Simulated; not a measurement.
**ZnS: one atom moved over a plane**

The task, for ZnS: map the energy of atom 1 (Zn) over a plane.

Computed with an electronic-structure code (DFT PBE, scalar-relativistic, plane waves, PAW, unless a step's input says otherwise).

1 further run of the same task is left out (set aside as unsound or not needed). Runs told in other sessions of the task aren't counted.

## (1) Starting point

The structure is hexagonal, space group P6_3mc (No. 186). Conventional cell: a = 3.845 Å, b = 3.845 Å, c = 6.305 Å, α = 90.00°, β = 90.00°, γ = 120.00°. Zn (site symmetry 3m) has 4 S at 2.36 Å in its first shell of neighbours. S (site symmetry 3m) has 4 Zn at 2.36 Å in its first shell of neighbours.

Coordinates:

```cif
data_structure
_symmetry_space_group_name_H-M 'P 1'
_symmetry_Int_Tables_number 1
_cell_length_a 3.8455
_cell_length_b 3.8455
_cell_length_c 6.3053
_cell_angle_alpha 90.000
_cell_angle_beta 90.000
_cell_angle_gamma 120.000
_cell_volume 80.75
loop_
_atom_site_label
_atom_site_type_symbol
_atom_site_fract_x
_atom_site_fract_y
_atom_site_fract_z
_atom_site_occupancy
Zn1 Zn 0.33333 0.66667 0.00522 1
Zn2 Zn 0.66667 0.33333 0.50522 1
S1 S 0.33333 0.66667 0.37978 1
S2 S 0.66667 0.33333 0.87978 1
```

It is the result of an earlier relaxation at this level (volume 20.19 Å³/atom; gap on the mesh: 2.08 eV).

## (2) The reference cell

The reference gives a free energy of -8445.4574 eV, pressure -0.01 GPa, largest force 0.001 eV/Å and gap on the mesh 2.08 eV. It was computed beforehand with the settings of the runs below.

## (3) Next: one atom moved over a plane

Atom 1 (Zn) is moved by p along (1.000, 0.000, 0.000) and q along (0.000, 0.000, 1.000) (Å), all else fixed; its images in the other cells move with it. Points alike by symmetry are run once.

## (4) Point p = -0.450, q = -0.450

input.yaml reads:

```yaml
crystal:
  lattice:
    - [3.8454929876, 0.0, 0.0]
    - [-1.9227464938, 3.3302946173, 0.0]
    - [0.0, 0.0, 6.3053333116]
  atoms:
    - { symbol: Zn, position: [0.2163132266, 0.6666666667, -0.0661483641] }
    - { symbol: Zn, position: [0.6666666667, 0.3333333333, 0.5052197901] }
    - { symbol: S, position: [0.3333333333, 0.6666666667, 0.3797802099] }
    - { symbol: S, position: [0.6666666667, 0.3333333333, 0.8797802099] }
basis:
  ecutwfc: 420
kpoints:
  mp_grid: { grid: [12, 12, 4] }
hamiltonian:
  xc: pbe
scf:
  occupations: { method: gaussian, width: 0.05 }
output:
  forces: true
  stress: true
  eigenvalues: true
  write_density: true
  write_potential: true
  elf: true
  volumetric_format: npy
```

Run with:

```bash
$ dft run input.yaml --threads 2 --pin off --max-ram 5120MiB --backend cpu --events-out ev --progress --plain --runs-dir out
```

Standard output:

```text
Warning: RAYON_NUM_THREADS=2 ignored (pool sized by the plan → 2); use --threads N
Engine: dft, x86_64-unknown-linux-gnu
Pseudopotentials: kind: paw
Pseudopotential: Zn, paw, valence charge 12, recommended cutoff 420 eV (normal), Zn.paw
Pseudopotential: S, paw, valence charge 6, recommended cutoff 420 eV (normal), S.paw
Functional definition: PBE
  parameter kappa = 0.804
  parameter beta = 0.06672455060314922
  exchange = pbe_x(kappa = kappa, mu = beta*pi^2/3)
  correlation = pbe_c(beta = beta)
Crystal: 4 atoms, lattice volume = 80.750 Å³
Basis set: ecut = 420 eV, 1581 PW (Γ), exchange–correlation on 54×54×90 points (8 copies of the dense FFT grid, shifted against one another)
Bands: 22, of which v1, the nominal top of the filled ones, is band 18 counted from 1 (17 counted from 0)
Symmetry: 1 space group operations
Space group: P1 (ITA 1), of the structure as read, at distance tolerance 4.3e-5 Å
k-points: 292 of 576 (time reversal used)
Non-local potential: Zn, projectors of the file, l = 0: 2, l = 1: 2, l = 2: 3, l = 3: 1
Non-local potential: S, projectors of the file, l = 0: 2, l = 1: 2, l = 2: 2
PAW form: soft (Blöchl's): semilocal exchange-correlation on the pseudo side does not see the compensation charge
PAW one-centre angular grid: Zn, 590 points (default); XC on 64 Gauss nodes
PAW one-centre angular grid: S, 110 points (default); XC on 64 Gauss nodes
Initial density: superposition of atomic densities (neutral atoms: chi_scale 0, normalization atom), corrected by the library's trained network
Initial wavefunctions: pseudopotential atomic-orbital guess
Functional: x = pbe(κ = 0.804, μ = 0.2195149727645171), c = pbe(β = 0.06672455060314922)
SCF iter   1: F=—  HF=-8443.829250 eV  |F-HF|=—  |Δ(HF+E_count)|=         —  Δρ=1.39e-3  dr2=1.89e-3  ethr=1.77e-3  ⟨swp⟩=5.8  Hψ=33117  notcnv=0
preconditioner: auto → Resta (q_TF=auto, 2.385 Å⁻¹)  ε∞=6.4  [insulator: Δε(μ)=1.627 eV  Ē_g=10.622 eV  σ=0.050 eV  W_gap=1.00  n_scr=22 (ndim 8)  ℏωp=24.8 eV  f_vac=0.047  D(μ)=0.00/eV (n_scr^D=0)  ε∞_Penn≈6.4]
SCF iter   2: F=—  HF=-8443.827945 eV  |F-HF|=—  |Δ(HF+E_count)|=   1.30e-3  Δρ=6.95e-4  dr2=5.10e-4  ethr=5.25e-6  ⟨swp⟩=2.8  Hψ=13860  notcnv=0
SCF iter   3: F=—  HF=-8443.828054 eV  |F-HF|=—  |Δ(HF+E_count)|=   1.09e-4  Δρ=5.18e-4  dr2=1.50e-4  ethr=1.42e-6  ⟨swp⟩=2.0  Hψ=11096  notcnv=0
SCF iter   4: F=—  HF=-8443.828001 eV  |F-HF|=—  |Δ(HF+E_count)|=   5.27e-5  Δρ=1.28e-4  dr2=1.84e-5  ethr=4.17e-7  ⟨swp⟩=2.0  Hψ=10813  notcnv=0
SCF iter   5: F=—  HF=-8443.827951 eV  |F-HF|=—  |Δ(HF+E_count)|=   5.00e-5  Δρ=4.68e-5  dr2=5.07e-6  ethr=5.11e-8  ⟨swp⟩=3.0  Hψ=11796  notcnv=0
SCF iter   6: F=—  HF=-8443.827952 eV  |F-HF|=—  |Δ(HF+E_count)|=   1.22e-6  Δρ=2.01e-5  dr2=5.60e-7  ethr=1.41e-8  ⟨swp⟩=2.1  Hψ=8699  notcnv=0
SCF iter   7: F=-8443.827953 eV  HF=-8443.827953 eV  |F-HF|=6.46e-8  |Δ(HF+E_count)|=   3.12e-7  Δρ=1.20e-5  dr2=7.90e-8  ethr=2.78e-10  ⟨swp⟩=6.0  Hψ=45380  notcnv=0
SCF 1 converged in 7 iterations: F = -8443.827953 eV  dr2 = 7.90e-8
SCF converged after 7 iterations
Free energy (F): -8443.827953 eV
Harris-Foulkes:  -8443.827953 eV  (|F-HF|=6.46e-8)
Internal energy: -8443.827953 eV  (E = F + TS)
E sigma→0 (E₀):  -8443.827953 eV
Fermi energy:    6.593444 eV
--- Per-component energies (eV) ---
  E_band       = -7.535654
  E_kinetic    = 478.860765
  E_local      = -4220.840509  (includes V_loc(G=0)·N_el)
  E_nonlocal   = 1284.926076
  E_hartree    = 1765.749626
  E_xc         = -469.785781
  E_vxc        = -280.276934  (∫ρ·V_xc dr)
  E_paw        = -4855.460157  (= ΣΔE_a)
  E_vpaw       = -801.716520  (= ΣTr[D̂ρ^β])
  E_aug_tail   = -0.000711  (compensation charges beyond the density's cutoff)
  E_ewald      = -2427.277262
  E_smearing   = -0.000000  (= −TS)
  E_closure    = -0.000000  (closes the sum)
  Σ components = -8443.827953   (vs F -8443.827953, Δ=0.00e0)
--- Forces (eV/Å), atoms counted from 1 ---
  atom   1  Zn     6.29130761     3.88870345     2.27715957
  atom   2  Zn     0.00556790    -0.01582344    -0.75322321
  atom   3  S     -0.13095164     0.03170267    -0.21645911
  atom   4  S     -6.16596141    -3.90457645    -1.30744982
  max |Σ_I F_I| component: 3.75e-5 eV/Å
--- Stress (GPa, compression-positive) ---
       14.705797      12.332942       3.589475
       12.332942       8.874085       2.625397
        3.589475       2.625397       0.647161
  P = ⅓ Tr σ = 8.0757 GPa (80.757 kbar)
--- Band table (eV; the first three rows and the last of 292) ---
  k-point 0: bands = ["-8.4359", "-6.2916", "-2.2146", "-1.9346", "-1.6437", "-1.3028", "-1.2601", "-0.3503", "-0.3487", "-0.0756", "0.0065", "0.0075", "0.7810", "3.5022", "4.8202", "5.5706", "5.7161", "5.7659", "7.4210", "8.4759", "10.8744", "12.3298"]
  k-point 1: bands = ["-8.4121", "-6.3410", "-2.2186", "-1.9406", "-1.6557", "-1.3233", "-1.2652", "-0.3498", "-0.3487", "-0.2728", "0.0044", "0.0077", "1.4285", "3.5289", "4.5928", "4.9027", "5.6746", "5.7205", "7.9046", "8.9266", "10.8501", "11.9435"]
  k-point 2: bands = ["-8.3872", "-6.3911", "-2.2228", "-1.9468", "-1.6675", "-1.3424", "-1.2683", "-0.3743", "-0.3503", "-0.3472", "0.0027", "0.0078", "2.2767", "3.5388", "3.6094", "4.9236", "5.6336", "5.6716", "8.1664", "9.3664", "10.8341", "12.0711"]
  k-point 291: bands = ["-7.8836", "-5.7205", "-2.0900", "-1.8216", "-1.5294", "-1.3008", "-1.2023", "-0.3316", "-0.2169", "-0.1453", "0.0583", "0.1725", "0.7954", "1.1165", "2.8090", "3.7985", "4.5035", "4.6810", "8.1361", "9.5650", "9.8980", "11.1165"]
```

It took 58 s on 2 threads of AMD EPYC (Zen 3), shared host; peak memory 0.69 GiB.

Density in a lattice plane of the grid's cell (edges 3.85 and 6.31 Å, at 0.333 of the third edge), which holds Zn and S.

Values in e/Å³, 12 rows by 8 columns:
```
 0.38  0.19  0.15  0.37  1.05  0.68  0.97  0.95
 0.28  0.13  0.11  0.33  0.99  0.81  1.00  0.83
 0.12  0.06  0.06  0.16  0.48  0.88  0.79  0.37
 0.07  0.04  0.04  0.09  0.24  0.45  0.40  0.18
 0.11  0.08  0.08  0.15  0.67  4.17  2.53  0.40
 0.22  0.19  0.19  0.27  1.57 30.25 14.78  0.78
 0.27  0.32  0.31  0.28  0.58  2.70  1.76  0.40
 0.20  0.28  0.27  0.18  0.15  0.20  0.18  0.15
 0.09  0.13  0.12  0.08  0.05  0.04  0.04  0.06
 0.05  0.06  0.05  0.04  0.03  0.04  0.04  0.04
 0.08  0.06  0.05  0.06  0.12  0.18  0.17  0.12
 0.23  0.14  0.10  0.19  0.51  0.84  0.81  0.46
```
Columns run along the first of these edges and rows up along the second, over one cell in 8 and 12 even steps from the bottom left corner. Atoms in the plane (fractional): Zn at (0.67, 0.51), S at (0.67, 0.88).

ELF in the same plane.

Ten even steps from '0' (0.00) to '9' (0.88):
```
42113799856897
42113799501698
52113799511698
52112689877897
31001479999986
10000245666653
10000112222221
11111111100111
23333221000011
35665221000012
57776421000012
67877522111123
67777531122124
56776531111123
45665310000012
12332100000000
01110000000000
11000013455421
21111257888764
32112589999986
```
Columns run along the first of these edges and rows up along the second, over one cell in 14 and 20 even steps from the bottom left corner. Atoms in the plane (fractional): Zn at (0.67, 0.51), S at (0.67, 0.88).

Both are smooth fields of the valence electrons: close to the nuclei they are not physical.

Maxima of ELF outside the ion cores: 0.91 in the shell around S, 0.8 Å from S; 0.89 on the S–Zn line, 0.8 Å from S.

## (5) At p = -0.450, q = 0.000

input.yaml, as its differences from that of step 4:

```diff
@@ -6,3 +6,3 @@
   atoms:
-    - { symbol: Zn, position: [0.2163132266, 0.6666666667, -0.0661483641] }
+    - { symbol: Zn, position: [0.2163132266, 0.6666666667, 0.0052197901] }
     - { symbol: Zn, position: [0.6666666667, 0.3333333333, 0.5052197901] }
```

Run with:

```bash
$ dft run input.yaml --threads 2 --pin off --max-ram 5120MiB --backend cpu --events-out ev --progress --plain --runs-dir out
```

Standard output, shortened:

```text
Warning: RAYON_NUM_THREADS=2 ignored (pool sized by the plan → 2); use --threads N
[...]
[... 4 set-up lines as earlier in the session ...]
[...]
Crystal: 4 atoms, lattice volume = 80.750 Å³
[...]
  atom   1  Zn     3.21268286     1.93609494     1.43518355
  atom   2  Zn     0.07375166    -0.01746309     0.01848545
  atom   3  S     -0.17895081     0.05334535    -0.18623944
  atom   4  S     -3.10747938    -1.97196943    -1.26741788
[...]
--- Stress (GPa, compression-positive) ---
        6.366467       5.310569       3.916637
        5.310568       3.072913       3.066006
        3.916637       3.066005       1.189089
  P = ⅓ Tr σ = 3.5428 GPa (35.428 kbar)
--- Band table (eV; the first three rows and the last of 292) ---
[... band rows left out ...]
[...]
```

It took 58 s on 2 threads of AMD EPYC (Zen 3), shared host; peak memory 0.69 GiB.

Density in a lattice plane of the grid's cell (edges 3.85 and 6.31 Å, at 0.333 of the third edge), which holds Zn and S.

Ten even steps from '0' (0.03 e/Å³) to '9' (36.98 e/Å³):
```
00000000000000
00000000000000
00000000000000
00000000000000
00000000000000
00000000000000
00000000000000
00000000000000
00000000143100
00000000397100
00000000132000
00000000000000
00000000000000
00000000000000
00000000000000
00000000000000
00000000000000
00000000000000
00000000000000
00000000000000
```
Columns run along the first of these edges and rows up along the second, over one cell in 14 and 20 even steps from the bottom left corner. Atoms in the plane (fractional): Zn at (0.67, 0.51), S at (0.67, 0.88).

ELF in the same plane.

Ten even steps from ' ' (0.00) to '@' (0.89):
```
==::....--##@@@@%%++++%%@@##
**--....==%%@@@@++  ..**@@%%
**--....==##@@@@++....**@@%%
++::    --**%%@@%%####%%@@%%
--..    ..==##@@@@@@@@@@%%**
..        ::==++********++--
..        ....::::::::::::..
..................    ......
::------::::....        ....
--++****==::....        ..::
++######**==::..        ..::
**##%%%%##++::..........::--
**########++--....::....::==
++**####**++--............--
--==++++==--..            ..
..::----::..              ..
........          ..........
........  ....--======--::::
::::......::++##########++--
--::....::++%%@@@@%%%%@@%%++
```
Columns run along the first of these edges and rows up along the second, over one cell in 14 and 20 even steps from the bottom left corner. Atoms in the plane (fractional): Zn at (0.67, 0.51), S at (0.67, 0.88).

Both are smooth fields of the valence electrons: close to the nuclei they are not physical.

Maxima of ELF outside the ion cores: 0.91 in the shell around S, 0.8 Å from S; 0.90 on the S–Zn line, 0.8 Å from S.

## (6) Point p = -0.450, q = 0.450

input.yaml, as its differences from that of step 5:

```diff
@@ -6,3 +6,3 @@
   atoms:
-    - { symbol: Zn, position: [0.2163132266, 0.6666666667, 0.0052197901] }
+    - { symbol: Zn, position: [0.2163132266, 0.6666666667, 0.0765879443] }
     - { symbol: Zn, position: [0.6666666667, 0.3333333333, 0.5052197901] }
@@ -22,5 +22 @@
   eigenvalues: true
-  write_density: true
-  write_potential: true
-  elf: true
-  volumetric_format: npy
```

Run with:

```bash
$ dft run input.yaml --threads 2 --pin off --max-ram 5120MiB --backend cpu --events-out ev --progress --plain --runs-dir out
```

Standard output, shortened:

```text
Warning: RAYON_NUM_THREADS=2 ignored (pool sized by the plan → 2); use --threads N
[...]
[... 4 set-up lines as earlier in the session ...]
[...]
Crystal: 4 atoms, lattice volume = 80.750 Å³
[...]
  atom   1  Zn    -0.13775687     0.43863262    -5.59956495
  atom   2  Zn     0.11963054    -0.02261576     0.92155079
  atom   3  S      0.83954401     0.10719828     4.40159496
  atom   4  S     -0.82142828    -0.52321355     0.27645183
[...]
--- Stress (GPa, compression-positive) ---
        2.148466       0.199606       4.535794
        0.199606      -0.295027       1.122543
        4.535793       1.122543      14.562087
  P = ⅓ Tr σ = 5.4718 GPa (54.718 kbar)
--- Band table (eV; the first three rows and the last of 292) ---
[... band rows left out ...]
[...]
```

It took 46 s on 2 threads of AMD EPYC (Zen 3), shared host; peak memory 0.67 GiB.

## (7) p = 0.000, q = -0.450

input.yaml, as its differences from that of step 6:

```diff
@@ -6,3 +6,3 @@
   atoms:
-    - { symbol: Zn, position: [0.2163132266, 0.6666666667, 0.0765879443] }
+    - { symbol: Zn, position: [0.3333333333, 0.6666666667, -0.0661483641] }
     - { symbol: Zn, position: [0.6666666667, 0.3333333333, 0.5052197901] }
@@ -22 +22,5 @@
   eigenvalues: true
+  write_density: true
+  write_potential: true
+  elf: true
+  volumetric_format: npy
```

Run with:

```bash
$ dft run input.yaml --threads 2 --pin off --max-ram 5120MiB --backend cpu --events-out ev --progress --plain --runs-dir out
```

Standard output:

```text
[... 32 lines left out ...]
SCF 1 converged in 7 iterations: F = -8445.056020 eV  dr2 = 4.53e-8
SCF converged after 7 iterations
Free energy (F): -8445.056020 eV
Harris-Foulkes:  -8445.056020 eV  (|F-HF|=4.60e-8)
Internal energy: -8445.056020 eV  (E = F + TS)
E sigma→0 (E₀):  -8445.056020 eV
Fermi energy:    6.533752 eV
--- Per-component energies (eV) ---
  E_band       = -1.487000
  E_kinetic    = 476.494484
  E_local      = -4188.046003  (includes V_loc(G=0)·N_el)
  E_nonlocal   = 1285.566825
  E_hartree    = 1753.993809
  E_xc         = -468.635878
  E_vxc        = -278.859048  (∫ρ·V_xc dr)
  E_paw        = -4857.026040  (= ΣΔE_a)
  E_vpaw       = -804.623421  (= ΣTr[D̂ρ^β])
  E_aug_tail   = -0.000710  (compensation charges beyond the density's cutoff)
  E_ewald      = -2447.402506
  E_smearing   = -0.000000  (= −TS)
  E_closure    = -0.000000  (closes the sum)
  Σ components = -8445.056020   (vs F -8445.056020, Δ=0.00e0)
--- Forces (eV/Å), atoms counted from 1 ---
  atom   1  Zn     0.00000000    -0.00000000     1.22065743
  atom   2  Zn    -0.00000000     0.00000000    -0.73054615
  atom   3  S      0.00000000    -0.00000000    -0.22884765
  atom   4  S      0.00000000     0.00000000    -0.26122850
  max |Σ_I F_I| component: 3.51e-5 eV/Å
--- Stress (GPa, compression-positive) ---
        3.005201       0.000000      -0.000000
        0.000000       3.005201       0.000000
       -0.000000       0.000000      -0.365963
  P = ⅓ Tr σ = 1.8815 GPa (18.815 kbar)
--- Band table (eV; the first three rows and the last of 69) ---
  k-point 0: bands = ["-8.0665", "-6.2700", "-1.5710", "-1.5710", "-0.9366", "-0.8767", "-0.8767", "-0.3476", "-0.3476", "-0.0540", "0.0156", "0.0156", "0.7571", "4.3477", "4.3477", "5.5498", "5.7418", "5.7418", "7.3246", "8.4886", "11.4464", "11.4464"]
  k-point 1: bands = ["-8.0320", "-6.3349", "-1.5716", "-1.5716", "-0.9764", "-0.8785", "-0.8785", "-0.3456", "-0.3456", "-0.2744", "0.0153", "0.0153", "1.4250", "4.3870", "4.3870", "4.6073", "5.6912", "5.6912", "7.8301", "8.9421", "11.4652", "11.4652"]
  k-point 2: bands = ["-7.9952", "-6.4017", "-1.5723", "-1.5723", "-1.0152", "-0.8803", "-0.8803", "-0.3822", "-0.3436", "-0.3436", "0.0150", "0.0150", "2.2798", "3.5852", "4.4294", "4.4294", "5.6374", "5.6374", "8.1125", "9.3714", "11.5019", "11.5019"]
  k-point 68: bands = ["-7.2179", "-5.6478", "-1.2427", "-1.1740", "-1.1183", "-0.9631", "-0.6149", "-0.3818", "-0.2687", "-0.0861", "0.0079", "0.3038", "0.5616", "1.2006", "1.5073", "3.0881", "4.1990", "4.9030", "9.4668", "10.3612", "11.7786", "11.8001"]
```

It took 13 s on 2 threads of AMD EPYC (Zen 3), shared host; peak memory 0.41 GiB.

Density in a lattice plane of the grid's cell (edges 3.85 and 6.31 Å, at 0.333 of the third edge), which holds Zn and S.

Values in e/Å³, 12 rows by 8 columns:
```
 0.30  0.21  0.21  0.43  1.08  0.68  0.94  0.85
 0.24  0.13  0.15  0.37  0.99  0.80  0.99  0.76
 0.11  0.06  0.06  0.17  0.49  0.88  0.79  0.35
 0.07  0.04  0.04  0.10  0.24  0.46  0.40  0.18
 0.11  0.08  0.08  0.15  0.67  4.17  2.53  0.40
 0.22  0.19  0.19  0.27  1.57 30.25 14.78  0.78
 0.27  0.32  0.31  0.28  0.58  2.70  1.76  0.40
 0.20  0.28  0.27  0.18  0.15  0.20  0.18  0.15
 0.09  0.13  0.12  0.08  0.05  0.04  0.04  0.05
 0.04  0.06  0.05  0.04  0.03  0.04  0.04  0.04
 0.07  0.06  0.06  0.08  0.12  0.18  0.16  0.10
 0.18  0.15  0.15  0.23  0.53  0.85  0.78  0.40
```
Columns run along the first of these edges and rows up along the second, over one cell in 8 and 12 even steps from the bottom left corner. Atoms in the plane (fractional): Zn at (0.67, 0.51), S at (0.67, 0.88).

ELF in the same plane.

Ten even steps from '0' (0.00) to '9' (0.89):
```
42122689856898
52123699401698
52113698411698
42113689877897
31001478999986
10000245666653
10000112222221
11111111100111
23333221000011
35665221000012
57776421000012
67877521111123
67777531121124
56776531111123
45665310000012
12332100000000
01110000010000
00000113455421
21111257888864
32112479999997
```
Columns run along the first of these edges and rows up along the second, over one cell in 14 and 20 even steps from the bottom left corner. Atoms in the plane (fractional): Zn at (0.67, 0.51), S at (0.67, 0.88).

Both are smooth fields of the valence electrons: close to the nuclei they are not physical.

Outside the cores ELF peaks at 0.91 in the shell around S, 0.8 Å from S; 0.89 on the S–Zn line, 0.8 Å from S.

## (8) Variant: scf.algorithm direct_min

input.yaml, as its differences from that of step 7:

```diff
@@ -18,9 +18,6 @@
   occupations: { method: gaussian, width: 0.05 }
+  algorithm: direct_min
 output:
   forces: true
+  eigenvalues: true
   stress: true
-  eigenvalues: true
-  write_density: true
-  write_potential: true
-  elf: true
-  volumetric_format: npy
```

Run with:

```bash
$ dft run input.yaml --threads 2 --pin off --max-ram 5120MiB --backend cpu --events-out ev --progress --plain --runs-dir out
```

Standard output, shortened:

```text
Warning: RAYON_NUM_THREADS=2 ignored (pool sized by the plan → 2); use --threads N
[...]
[... 4 set-up lines as earlier in the session ...]
[...]
Crystal: 4 atoms, lattice volume = 80.750 Å³
[...]
  atom   1  Zn     0.00000000    -0.00000000     1.22064266
  atom   2  Zn    -0.00000000     0.00000000    -0.73049136
  atom   3  S      0.00000000    -0.00000000    -0.22885678
  atom   4  S      0.00000000     0.00000000    -0.26122450
[...]
--- Stress (GPa, compression-positive) ---
        3.005036       0.000000      -0.000000
        0.000000       3.005036       0.000000
       -0.000000       0.000000      -0.366097
  P = ⅓ Tr σ = 1.8813 GPa (18.813 kbar)
--- Band table (eV; the first three rows and the last of 69) ---
[... band rows left out ...]
[...]
```

It took 26 s on 2 threads of AMD EPYC (Zen 3), shared host; peak memory 0.5 GiB.

| run | ending | energy change | pressure (GPa) | gap (eV) | force (eV/Å) | cycles | time |
| --- | --- | --- | --- | --- | --- | --- | --- |
| step 7 | converged | 0 | 1.9 | 1.58 | 1.22 | 7 | 13 s |
| variant | converged | 0.0 meV/atom | 1.9 | 1.58 | 1.22 | 5 | 26 s |

With the changed solver the energy agrees within 0.5 meV/atom.

## (9) At p = 0.000, q = 0.450

input.yaml, as its differences from that of step 7:

```diff
@@ -6,3 +6,3 @@
   atoms:
-    - { symbol: Zn, position: [0.3333333333, 0.6666666667, -0.0661483641] }
+    - { symbol: Zn, position: [0.3333333333, 0.6666666667, 0.0765879443] }
     - { symbol: Zn, position: [0.6666666667, 0.3333333333, 0.5052197901] }
@@ -22,5 +22 @@
   eigenvalues: true
-  write_density: true
-  write_potential: true
-  elf: true
-  volumetric_format: npy
```

Run with:

```bash
$ dft run input.yaml --threads 2 --pin off --max-ram 5120MiB --backend cpu --events-out ev --progress --plain --runs-dir out
```

Standard output, shortened:

```text
[...]
SCF converged after 8 iterations
Free energy (F): -8444.141667 eV
[...]
E sigma→0 (E₀):  -8444.141667 eV
Fermi energy:    6.683159 eV
[...]
--- Forces (eV/Å), atoms counted from 1 ---
  atom   1  Zn    -0.00000000    -0.00000000    -7.86125739
  atom   2  Zn     0.00000000     0.00000000     0.88712051
  atom   3  S      0.00000000    -0.00000000     6.06199116
  atom   4  S      0.00000000     0.00000000     0.91214450
[...]
--- Stress (GPa, compression-positive) ---
       -1.473545       0.000000       0.000000
        0.000000      -1.473545      -0.000000
        0.000000       0.000000      19.396567
  P = ⅓ Tr σ = 5.4832 GPa (54.832 kbar)
--- Band table (eV; the first three rows and the last of 69) ---
[... band rows left out ...]
[...]
```

Wall time 11 s (2 threads of AMD EPYC (Zen 3), shared host); peak memory 0.4 GiB.

(Continued in part 2 of 2.)
